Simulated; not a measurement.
**C2H7MgNS: a spread of methods and bases**

How do the results and run time of C2H7MgNS respond when the settings are drawn wide?

Program: an electronic-structure code, Gaussian basis. Level of theory: the settings change from run to run. These are calculated values, not measurements.

## (1) The geometry

The structure was relaxed beforehand with PBE0-D4 in a triple-zeta def2 set.

SMILES `C[N](C)[Mg][SH]`, 12 atoms, charge 0, spin multiplicity 1.

Atoms are counted from 1 here; the program's logs count them from 0.

Bond lengths: C1–N2 1.439 Å, C1–H6 1.103 Å, C1–H7 1.103 Å, C1–H8 1.096 Å, N2–C3 1.439 Å, N2–Mg4 1.890 Å, C3–H9 1.103 Å, C3–H10 1.096 Å, C3–H11 1.103 Å, Mg4–S5 2.289 Å, S5–H12 1.345 Å. Angles: N2–C1–H6 112.3°, N2–C1–H7 112.3°, N2–C1–H8 111.6°, H6–C1–H7 106.5°, H6–C1–H8 106.9°, H7–C1–H8 106.9°, C1–N2–C3 110.7°, C1–N2–Mg4 124.7°, C3–N2–Mg4 124.6°, N2–C3–H9 112.3°, N2–C3–H10 111.6°, N2–C3–H11 112.3°, H9–C3–H10 106.9°, H9–C3–H11 106.5°, H10–C3–H11 106.9°, N2–Mg4–S5 179.1°, Mg4–S5–H12 92.8°.

## (2) wB97/aug-pcseg-2

Set apart from the defaults: multiplicity 3.

in.yaml reads:

```yaml
crystal:
  periodic: [false, false, false]
  atoms:
    - {symbol: C, position_ang: [-0.965081, -0.942322, 0.791302]}
    - {symbol: N, position_ang: [0.027981, -0.225199, 0.035850]}
    - {symbol: C, position_ang: [1.332283, -0.799618, 0.235819]}
    - {symbol: Mg, position_ang: [-0.331273, 1.266332, -1.067218]}
    - {symbol: S, position_ang: [-0.771680, 3.050943, -2.431094]}
    - {symbol: H, position_ang: [-0.759869, -0.925134, 1.875370]}
    - {symbol: H, position_ang: [-1.024319, -2.005304, 0.501246]}
    - {symbol: H, position_ang: [-1.965330, -0.517552, 0.649732]}
    - {symbol: H, position_ang: [1.642621, -0.775903, 1.294469]}
    - {symbol: H, position_ang: [2.101057, -0.264961, -0.333480]}
    - {symbol: H, position_ang: [1.376850, -1.856150, -0.079341]}
    - {symbol: H, position_ang: [-0.586339, 3.939468, -1.438655]}
basis:
  gaussian: {orbitals: aug-pcseg-2}
magnetization: {spin_polarized: true, initial_magnetization: 2}
hamiltonian: {xc: {name: wB97}}
output: {forces: true}
```

Launch:

```sh
$ dft run in.yaml --threads 2 --pin off --events-out ev --progress --plain --max-ram 32768MiB --backend cuda --devices 0, --max-vram 18GiB
```

Standard output, shortened:

```text
Functional definition: wB97
  name "wB97"
  cite "Chai & Head-Gordon, J. Chem. Phys. 128, 084106 (2008) doi:10.1063/1.2834918"
  cite "Becke, J. Chem. Phys. 107, 8554 (1997) doi:10.1063/1.475007"
[...]
  # The coefficients of nought are those of the uniform gas.
[...]
      + integral(e_c_pw_opposite_spin*poly(b97_u_opposite, 1, cos1, cos2, cos3, cos4))
1615 factors; their error is unknown
954 factors; integrals over basis functions are off by at most 2.8e-5 eV
[...]
mean field -19956.70401748 eV, -733.3953455027 hartree, gradient 2.7e-6 eV, S^2 2.009195; 10 other end points of the search recorded, 0 dependent functions left out
[...]
reference -19956.70401845 eV, -733.3953455381 hartree; 28, 26 occupied and 349, 351 virtual orbitals, 1615 factors
Total energy: -19956.70401845 eV, -733.3953455381 hartree
Atom 0 at    -0.965081    -0.942322     0.791302 Å, force    -0.896214    -0.159573     0.308545 eV/Å
Atom 1 at     0.027981    -0.225199     0.035850 Å, force     0.773778    -3.384734     2.330959 eV/Å
Atom 2 at     1.332283    -0.799618     0.235819 Å, force     0.950223    -0.044931    -0.137822 eV/Å
Atom 3 at    -0.331273     1.266332    -1.067218 Å, force    -0.502581     2.366399    -1.470496 eV/Å
Atom 4 at    -0.771680     3.050943    -2.431094 Å, force    -0.115970     0.511599    -0.348896 eV/Å
Atom 5 at    -0.759869    -0.925134     1.875370 Å, force     0.218737     0.082104    -0.311235 eV/Å
Atom 6 at    -1.024319    -2.005304     0.501246 Å, force     0.271168     0.269331    -0.062583 eV/Å
Atom 7 at    -1.965330    -0.517552     0.649732 Å, force     0.161839     0.119940    -0.111878 eV/Å
Atom 8 at     1.642621    -0.775903     1.294469 Å, force    -0.344352     0.047117    -0.175102 eV/Å
Atom 9 at     2.101057    -0.264961    -0.333480 Å, force    -0.207807     0.096979    -0.022498 eV/Å
Atom 10 at     1.376850    -1.856150    -0.079341 Å, force    -0.299350     0.233882     0.075363 eV/Å
Atom 11 at    -0.586339     3.939468    -1.438655 Å, force    -0.009471    -0.138114    -0.074356 eV/Å
Dipole moment:     0.370299    -1.556825     1.131543 e Å
```

It took 22 s on 1 × H100 (card shared with other runs) with 2 threads, shared host; peak host memory 1.2 GiB.

Largest force 4.182 eV/Å, dipole 9.41 D, ⟨S²⟩ 2.009.

## (3) B2GP-PLYP/aug-cc-pVDZ

Set apart from the defaults: charge -1, multiplicity 2, high accuracy.

Changes to in.yaml since step 2:

```diff
@@ -16,5 +16,7 @@
 basis:
-  gaussian: {orbitals: aug-pcseg-2}
-magnetization: {spin_polarized: true, initial_magnetization: 2}
-hamiltonian: {xc: {name: wB97}}
+  gaussian: {orbitals: aug-cc-pVDZ}
+total_charge: -1
+magnetization: {spin_polarized: true, initial_magnetization: 1}
+hamiltonian: {xc: {name: B2GP-PLYP}}
+accuracy: high
 output: {forces: true}
```

Launch:

```sh
$ dft run in.yaml --threads 2 --pin off --events-out ev --progress --plain --max-ram 32768MiB --backend cpu
```

Standard output, shortened:

```text
Functional definition: B2GP-PLYP
  name "B2GP-PLYP"
  cite "Karton, Tarnopolsky, Lamère, Schatz & Martin, J. Phys. Chem. A 112, 12868 (2008) doi:10.1021/jp801805p"
  cite "Becke, Phys. Rev. A 38, 3098 (1988) doi:10.1103/PhysRevA.38.3098"
  cite "Lee, Yang & Parr, Phys. Rev. B 37, 785 (1988) doi:10.1103/PhysRevB.37.785"
[...]
3707 factors; integrals over basis functions are off by at most 3.9e-9 eV
[...]
mean field -19938.04733308 eV, -732.7097249970 hartree, gradient 5.6e-8 eV, S^2 0.751240; 10 other end points of the search recorded, 0 dependent functions left out
9 core orbitals not correlated: weight in the atoms' cores, before any rotation towards them, 1.000 or more for the frozen orbitals, at most 0.000 for the correlated occupied ones
reference -19938.04734944 eV, -732.7097255981 hartree; 19, 18 occupied and 158, 159 virtual orbitals, 3707 factors
[...]
Atom 2 at     1.332283    -0.799618     0.235819 Å, force    -0.106467    -0.019282     0.026825 eV/Å
Atom 3 at    -0.331273     1.266332    -1.067218 Å, force    -0.028058     0.230111    -0.056377 eV/Å
Atom 4 at    -0.771680     3.050943    -2.431094 Å, force    -0.215780     0.327090    -0.808147 eV/Å
Atom 5 at    -0.759869    -0.925134     1.875370 Å, force     0.042805    -0.025861     0.274870 eV/Å
Atom 6 at    -1.024319    -2.005304     0.501246 Å, force    -0.019896    -0.283904    -0.038817 eV/Å
Atom 7 at    -1.965330    -0.517552     0.649732 Å, force    -0.156441     0.123833    -0.061662 eV/Å
Atom 8 at     1.642621    -0.775903     1.294469 Å, force     0.090369    -0.022913     0.263355 eV/Å
Atom 9 at     2.101057    -0.264961    -0.333480 Å, force     0.095525     0.139492    -0.122579 eV/Å
Atom 10 at     1.376850    -1.856150    -0.079341 Å, force     0.033083    -0.280630    -0.051624 eV/Å
Atom 11 at    -0.586339     3.939468    -1.438655 Å, force     0.062601     0.233414     0.318234 eV/Å
Dipole moment:     0.203097    -0.932278     0.600330 e Å
```

Run time: 4.1 min. Hardware: 2 threads, shared host; peak memory 1.6 GiB.

Largest force 0.898 eV/Å, ⟨S²⟩ 0.751.

## (4) B2GP-PLYP/def2-SVP

Options: charge -1, multiplicity 2, the search for lower states set to off.

Changes to in.yaml since step 3:

```diff
@@ -16,3 +16,3 @@
 basis:
-  gaussian: {orbitals: aug-cc-pVDZ}
+  gaussian: {orbitals: def2-SVP}
 total_charge: -1
@@ -20,3 +20,3 @@
 hamiltonian: {xc: {name: B2GP-PLYP}}
-accuracy: high
+scf: {lower_state_search: off}
 output: {forces: true}
```

The command is unchanged.

Standard output, shortened:

```text
Functional definition: B2GP-PLYP
  name "B2GP-PLYP"
  cite "Karton, Tarnopolsky, Lamère, Schatz & Martin, J. Phys. Chem. A 112, 12868 (2008) doi:10.1021/jp801805p"
  cite "Becke, Phys. Rev. A 38, 3098 (1988) doi:10.1103/PhysRevA.38.3098"
  cite "Lee, Yang & Parr, Phys. Rev. B 37, 785 (1988) doi:10.1103/PhysRevB.37.785"
[...]
1106 factors; integrals over basis functions are off by at most 1.2e-3 eV
[...]
mean field -19929.03088071 eV, -732.3783764836 hartree, gradient 6.5e-6 eV, S^2 0.753533; 0 other end points of the search recorded, 0 dependent functions left out
9 core orbitals not correlated: weight in the atoms' cores, before any rotation towards them, 1.000 or more for the frozen orbitals, at most 0.000 for the correlated occupied ones
reference -19929.03102665 eV, -732.3783818470 hartree; 19, 18 occupied and 85, 86 virtual orbitals, 1106 factors
[...]
Atom 3 at    -0.331273     1.266332    -1.067218 Å, force    -0.049922     0.353346    -0.115002 eV/Å
Atom 4 at    -0.771680     3.050943    -2.431094 Å, force    -0.235132     0.582097    -0.823056 eV/Å
Atom 5 at    -0.759869    -0.925134     1.875370 Å, force     0.011770    -0.059598     0.336897 eV/Å
Atom 6 at    -1.024319    -2.005304     0.501246 Å, force    -0.060964    -0.342959    -0.010094 eV/Å
Atom 7 at    -1.965330    -0.517552     0.649732 Å, force    -0.195485     0.149649    -0.074765 eV/Å
Atom 8 at     1.642621    -0.775903     1.294469 Å, force     0.149945    -0.051021     0.303474 eV/Å
Atom 9 at     2.101057    -0.264961    -0.333480 Å, force     0.121003     0.169312    -0.151281 eV/Å
Atom 10 at     1.376850    -1.856150    -0.079341 Å, force     0.089315    -0.333643    -0.046427 eV/Å
Atom 11 at    -0.586339     3.939468    -1.438655 Å, force     0.046529     0.097182     0.217082 eV/Å
Dipole moment:     0.156158    -0.553090     0.503412 e Å
Checks for a lower state left out: starts, cluster_reference, orbital_swaps, neighbouring_geometries, increment
```

Run time: 18 s. Hardware: 2 threads, shared host.

Largest force 1.185 eV/Å, ⟨S²⟩ 0.754.

## (5) CAM-B3LYP/def2-mTZVPP

This run has a point charge of 1.00 e beside it, the search for lower states set to off.

Changes to in.yaml since step 4:

```diff
@@ -16,6 +16,4 @@
 basis:
-  gaussian: {orbitals: def2-SVP}
-total_charge: -1
-magnetization: {spin_polarized: true, initial_magnetization: 1}
-hamiltonian: {xc: {name: B2GP-PLYP}}
+  gaussian: {orbitals: def2-mTZVPP, point_charges: [{charge: 1.00, position_ang: [4.680, 0.525, -0.832]}]}
+hamiltonian: {xc: {name: CAM-B3LYP}}
 scf: {lower_state_search: off}
```

Launched as before.

Standard output, shortened:

```text
Functional definition: CAM-B3LYP
  name "CAM-B3LYP"
  cite "Yanai, Tew & Handy, Chem. Phys. Lett. 393, 51 (2004) doi:10.1016/j.cplett.2004.06.011"
  cite "Iikura, Tsuneda, Yanai & Hirao, J. Chem. Phys. 115, 3540 (2001) doi:10.1063/1.1383587"
  cite "Becke, Phys. Rev. A 38, 3098 (1988) doi:10.1103/PhysRevA.38.3098"
  cite "Lee, Yang & Parr, Phys. Rev. B 37, 785 (1988) doi:10.1103/PhysRevB.37.785"
  cite "Vosko, Wilk & Nusair, Can. J. Phys. 58, 1200 (1980) doi:10.1139/p80-159"
[...]
  # Exact exchange under (alpha + beta erf(omega r))/r, Becke's under what is left of 1/r.
[...]
1293 factors; integrals over basis functions are off by at most 1.3e-3 eV
400 factors; integrals over basis functions are off by at most 2.0e-5 eV
[...]
mean field -19958.77367512 eV, -733.4714040180 hartree, gradient 6.5e-6 eV, S^2 0.000000; 0 other end points of the search recorded, 0 dependent functions left out
[...]
Atom 4 at    -0.771680     3.050943    -2.431094 Å, force     0.226689    -0.111701     0.081063 eV/Å
Atom 5 at    -0.759869    -0.925134     1.875370 Å, force    -0.032644     0.031369    -0.091552 eV/Å
Atom 6 at    -1.024319    -2.005304     0.501246 Å, force    -0.012663     0.106746    -0.004420 eV/Å
Atom 7 at    -1.965330    -0.517552     0.649732 Å, force     0.118008    -0.030772     0.000111 eV/Å
Atom 8 at     1.642621    -0.775903     1.294469 Å, force     0.041300    -0.009225    -0.001033 eV/Å
Atom 9 at     2.101057    -0.264961    -0.333480 Å, force     0.168682     0.204136    -0.243440 eV/Å
Atom 10 at     1.376850    -1.856150    -0.079341 Å, force     0.077814     0.045200    -0.008861 eV/Å
Atom 11 at    -0.586339     3.939468    -1.438655 Å, force    -0.031803     0.068502    -0.009502 eV/Å
Dipole moment:    -0.287566    -0.130080     0.314289 e Å
Checks for a lower state left out: stability, starts, cluster_reference, orbital_swaps, neighbouring_geometries, increment
```

Wall time 4.5 s (2 threads, shared host).

Largest force 0.745 eV/Å, dipole 2.14 D.

(Part 1 of 2 ends here.)

Hardware for the timed runs behind this: 2 threads (processor not recorded), plus one NVIDIA H100 GPU for one of the runs. Some GPUs were shared, and the program was a development build.
